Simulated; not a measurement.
# TiH2 (singlet): the correlation ladder at distance Ti1–H2 = 6.207 Å, def2-TZVP, part 2 of 2

Gaussian basis; def2-TZVP, core rule «outside noble gas», up to 9 orbitals frozen.

## 8. CCSDTQ on RHF

in.yaml

```yaml
crystal:
  periodic: [false, false, false]
  atoms:
    - {symbol: Ti, position_ang: [0.000000, 0.000000, 1.453200]}
    - {symbol: H, position_ang: [0.000000, 0.000000, -4.753800]}
    - {symbol: H, position_ang: [0.000000, 0.000000, 3.300600]}
basis:
  gaussian: {orbitals: def2-TZVP}
magnetization: {spin_polarized: false}
correlation: {method: ccsdtq, electrons: outside_noble_gas}
```

Started as:

```bash
$ dft run in.yaml --threads 2 --pin off --events-out ev --progress --plain --max-ram 16896MiB --backend cuda --devices 0, --max-vram 18GiB
```

What it wrote, cut to the lines that bear on the results:

```text
Functional definition: HF
  name "HF"
  cite "Fock, Z. Phys. 61, 126 (1930) doi:10.1007/BF01340294"
  parent pbe
[...]
838 factors; integrals over basis functions are off by at most 2.0e-7 eV
[...]
mean field -23109.48097179 eV, -849.2577615446 hartree, gradient 1.6e-6 eV, S^2 0.000000; 24 other end points of the search recorded, 0 dependent functions left out; unrestricted orbitals would lower it
[...]
determinant -23109.48097179 eV, -849.2577615446 hartree, with singles and doubles -23113.57929663 eV, -849.4083722043 hartree
determinant -23109.16998424 eV, -849.2463329629 hartree, with singles and doubles -23113.33254361 eV, -849.3993041982 hartree
determinant -23108.88957355 eV, -849.2360280600 hartree, with singles and doubles -23113.08132923 eV, -849.3900722400 hartree
determinant -23108.80992697 eV, -849.2331011022 hartree, with singles and doubles -23110.77272910 eV, -849.3052327500 hartree
[...]
determinant -23109.16998424 eV, -849.2463329629 hartree, with singles and doubles -23114.65135682 eV, -849.4477696898 hartree
determinant -23108.88957355 eV, -849.2360280600 hartree, with singles and doubles -23114.43842987 eV, -849.4399447685 hartree
unrestricted determinant -23114.51144500 eV, -849.4426280251 hartree, S^2 2.0110
9 core orbitals not correlated: weight in the atoms' cores, before any rotation towards them, 1.000 or more for the frozen orbitals, at most 0.000 for the correlated occupied ones
reference -23109.48097179 eV, -849.2577615446 hartree; 3, 3 occupied and 45, 45 virtual orbitals, 838 factors
second order -3.11468764 eV of doubles, -0.00000000 eV of singles
cycle   1  -2.75377355 eV  change   -7.4e-1 eV  update   1.7e-1
[...]
cycle 192  -5.73680199 eV  change    1.1e-7 eV  update   1.7e-7
WARN: these amplitudes may be one of several solutions (largest doubles amplitude 1.31, level shift 4.92 eV)
WARN: in the space of 8 natural orbitals, full CI finds another state of this spin 0.709 eV below this run's state, or below the method's energy where it doesn't find this run's state
Total energy: -23115.21777379 eV, -849.4685851294 hartree
```

Wall time 44 s (1 × H100 (card shared with other runs) with 2 threads of AMD EPYC 7R13, shared host); peak host memory 0.87 GiB.

From the report: correlation -5.7368 eV; T1 0.256; largest double amplitude 1.31. The report flags that the cluster equations may have other roots.

## 9. CASSCF and MRCISD+Q, 2 electrons in 2 orbitals

in.yaml: that of step 8 with these lines changed.

```diff
@@ -8,3 +8,2 @@
   gaussian: {orbitals: def2-TZVP}
-magnetization: {spin_polarized: false}
-correlation: {method: ccsdtq, electrons: outside_noble_gas}
+correlation: {method: fic_mrcisd_q, electrons: outside_noble_gas, active_space: {window: {electrons: 2, orbitals: 2}}}
```

Started as:

```bash
$ dft run in.yaml --threads 1 --pin off --events-out ev --progress --plain --max-ram 2816MiB --backend cpu
```

What it wrote, cut to the lines that bear on the results:

```text
Functional definition: HF
  name "HF"
  cite "Fock, Z. Phys. 61, 126 (1930) doi:10.1007/BF01340294"
  parent pbe
[...]
500 factors; integrals over basis functions are off by at most 1.5e-3 eV
[...]
mean field -23109.48102151 eV, -849.2577633715 hartree, gradient 4.7e-6 eV, S^2 0.000000; 20 other end points of the search recorded, 0 dependent functions left out; unrestricted orbitals would lower it
reference -23109.48102151 eV, -849.2577633715 hartree; 12, 12 occupied and 45, 45 virtual orbitals, 500 factors
state -23113.11454293 eV, -849.3912928208 hartree
contracted CI cycle   1: correlation 0.00000000 eV, 0.0000000000 hartree, residual 1.06e1 eV
contracted CI cycle   2: correlation -2.42534023 eV, -0.0891296094 hartree, residual 2.45e0 eV
contracted CI cycle   3: correlation -2.61039765 eV, -0.0959303444 hartree, residual 1.21e0 eV
[...]
contracted CI cycle  15: correlation -2.05315463 eV, -0.0754520408 hartree, residual 1.56e-2 eV
contracted CI cycle  16: correlation -2.05316338 eV, -0.0754523626 hartree, residual 8.85e-3 eV
contracted CI cycle  17: correlation -2.05316586 eV, -0.0754524536 hartree, residual 5.66e-3 eV
contracted CI cycle  18: correlation -2.05316695 eV, -0.0754524937 hartree, residual 3.95e-3 eV
contracted CI cycle  19: correlation -2.05316769 eV, -0.0754525210 hartree, residual 3.11e-3 eV
contracted CI cycle  20: correlation -2.05316801 eV, -0.0754525328 hartree, residual 1.66e-3 eV
contracted CI cycle  21: correlation -2.05316811 eV, -0.0754525363 hartree, residual 9.14e-4 eV
contracted CI cycle  22: correlation -2.05316814 eV, -0.0754525374 hartree, residual 5.26e-4 eV
state -23112.74842085 eV, -849.3778380828 hartree; corrected -23115.09910899 eV, -849.4642242785 hartree
state -23113.11454293 eV, -849.3912928208 hartree; corrected -23116.22619374 eV, -849.5056438792 hartree
[...]
Total energy: -23116.22619374 eV, -849.5056438792 hartree
```

Run time: 7 s. Hardware: 1 thread of AMD EPYC 7R13, shared host.

From the report: 4 determinants; active occupations 1.00, 1.00.

## 10. CASSCF and NEVPT2, 2 electrons in 2 orbitals

in.yaml: that of step 9 with these lines changed.

```diff
@@ -8,2 +8,2 @@
   gaussian: {orbitals: def2-TZVP}
-correlation: {method: fic_mrcisd_q, electrons: outside_noble_gas, active_space: {window: {electrons: 2, orbitals: 2}}}
+correlation: {method: sc_nevpt2, electrons: outside_noble_gas, active_space: {window: {electrons: 2, orbitals: 2}}}
```

Same command.

What it wrote, cut to the lines that bear on the results:

```text
Functional definition: HF
  name "HF"
  cite "Fock, Z. Phys. 61, 126 (1930) doi:10.1007/BF01340294"
  parent pbe
[...]
500 factors; integrals over basis functions are off by at most 1.5e-3 eV
[...]
mean field -23109.48102151 eV, -849.2577633715 hartree, gradient 4.7e-6 eV, S^2 0.000000; 20 other end points of the search recorded, 0 dependent functions left out; unrestricted orbitals would lower it
reference -23109.48102151 eV, -849.2577633715 hartree; 12, 12 occupied and 45, 45 virtual orbitals, 500 factors
state -23113.11454293 eV, -849.3912928208 hartree
state -23113.11454293 eV, -849.3912928208 hartree; corrected -23115.11263716 eV, -849.4647214295 hartree
state -23112.74842085 eV, -849.3778380828 hartree
state -23112.74842085 eV, -849.3778380828 hartree; corrected -23114.16291749 eV, -849.4298198753 hartree
state -23113.11454293 eV, -849.3912928208 hartree; corrected -23115.11263716 eV, -849.4647214295 hartree
[...]
Total energy: -23115.11263716 eV, -849.4647214295 hartree
```

It took 6.5 s on 1 thread of AMD EPYC 7R13, shared host.

From the report: 4 determinants; active occupations 1.00, 1.00.

## 11. Full CI

in.yaml: that of step 10 with these lines changed.

```diff
@@ -8,2 +8,2 @@
   gaussian: {orbitals: def2-TZVP}
-correlation: {method: sc_nevpt2, electrons: outside_noble_gas, active_space: {window: {electrons: 2, orbitals: 2}}}
+correlation: {method: fci, electrons: outside_noble_gas}
```

Started as:

```bash
$ dft run in.yaml --threads 2 --pin off --events-out ev --progress --plain --max-ram 16896MiB --backend cuda --devices 0, --max-vram 18GiB
```

What it wrote, cut to the lines that bear on the results:

```text
Functional definition: HF
  name "HF"
  cite "Fock, Z. Phys. 61, 126 (1930) doi:10.1007/BF01340294"
  parent pbe
[...]
838 factors; integrals over basis functions are off by at most 2.0e-7 eV
[...]
mean field -23109.48097179 eV, -849.2577615446 hartree, gradient 1.6e-6 eV, S^2 0.000000; 23 other end points of the search recorded, 0 dependent functions left out; unrestricted orbitals would lower it
[...]
determinant -23109.48097179 eV, -849.2577615446 hartree, with singles and doubles -23113.57929663 eV, -849.4083722043 hartree
determinant -23109.16998424 eV, -849.2463329629 hartree, with singles and doubles -23113.33254353 eV, -849.3993041951 hartree
determinant -23108.88957355 eV, -849.2360280600 hartree, with singles and doubles -23113.08132923 eV, -849.3900722400 hartree
determinant -23108.52552209 eV, -849.2226494156 hartree, with singles and doubles -23112.71900059 eV, -849.3767569079 hartree
determinant -23108.20157291 eV, -849.2107445027 hartree, with singles and doubles -23112.45623601 eV, -849.3671004879 hartree
determinant -23109.48097179 eV, -849.2577615446 hartree, with singles and doubles -23114.66687033 eV, -849.4483398007 hartree
determinant -23109.16998424 eV, -849.2463329629 hartree, with singles and doubles -23114.65135630 eV, -849.4477696706 hartree
determinant -23108.88957355 eV, -849.2360280600 hartree, with singles and doubles -23114.43843455 eV, -849.4399449408 hartree
unrestricted determinant -23113.96624216 eV, -849.4225921902 hartree, S^2 2.0032
9 core orbitals not correlated: weight in the atoms' cores, before any rotation towards them, 1.000 or more for the frozen orbitals, at most 0.000 for the correlated occupied ones
reference -23109.48097179 eV, -849.2577615446 hartree; 3, 3 occupied and 45, 45 virtual orbitals, 838 factors
state -23116.09324872 eV, -849.5007582397 hartree
Total energy: -23116.09324872 eV, -849.5007582397 hartree
```

Run time: 98 s. Hardware: 1 × H100 (card shared with other runs) with 2 threads of AMD EPYC 7R13, shared host; peak host memory 0.93 GiB.

From the report: 74,939,666 determinants, symmetry A1.

## 12. How many determinants matter

Natural occupations of the FCI state about the gap (report; correlated orbitals 1 to 10): 1.926, 1.664, 1.000, 0.980, 0.264, 0.038, 0.038, 0.025, 0.018, 0.008. The count of effectively unpaired electrons, Σ n²(2 − n)², is 2.56; a single determinant of this spin has 0.

## 13. The ladder

The yardstick is full CI for this spin, exact in this basis with these frozen cores. Rows without a time come out of other runs: HF, MP2 and CCSD of CCSD(T), CCSDT of CCSDT(Q), CASSCF and MRCISD of the multireference runs.

Differences are taken before rounding.

```
       method  energy from the lowest RHF (kcal/mol)  from FCI (kcal/mol)        time
          RHF                                   0.00              +152.48            
         RMP2                                 -71.82               +80.66            
         CISD                                 -97.33               +55.15       2.5 s
  CASSCF pair                                 -83.79               +68.69            
  NEVPT2 pair                                -129.87               +22.61       6.5 s
  MRCISD pair                                -145.30                +7.19            
MRCISD+Q pair                                -155.55                -3.07         7 s
          FCI                                -152.48                    0  98 s (GPU)
```

Some runs used a GPU and others CPU threads alone; cost is compared among the CPU runs only.

Left out of the table: UHF, UMP2, RCCSD, UCCSD, RCCSD(T), UCCSD(T), RCCSDT, UCCSDT, RCCSDT(Q), UCCSDT(Q), RCCSDTQ (another determinant or state than the rows shown).

## 14. What came out

This closing draws on all 2 parts.

```
                         quantity            value
         FCI below the RHF energy       -6.6122 eV
                    RMP2 from FCI  +80.66 kcal/mol
             NEVPT2 pair from FCI  +22.61 kcal/mol
           MRCISD+Q pair from FCI   -3.07 kcal/mol
levels within 1 kcal/mol (43 meV)             none
                    T1 diagnostic            0.243
   effectively unpaired electrons             2.56
```

**Reading.** MRCISD+Q pair falls below full CI: the +Q correction isn't variational, and the cores differ from full CI's. The occupations show strong static correlation (2.6 unpaired electrons where one determinant has 0). Of the multireference levels listed MRCISD+Q pair comes nearest in total energy (-3.07 kcal/mol), which doesn't show that its space is the better one. These misses are within one basis, not against nature.
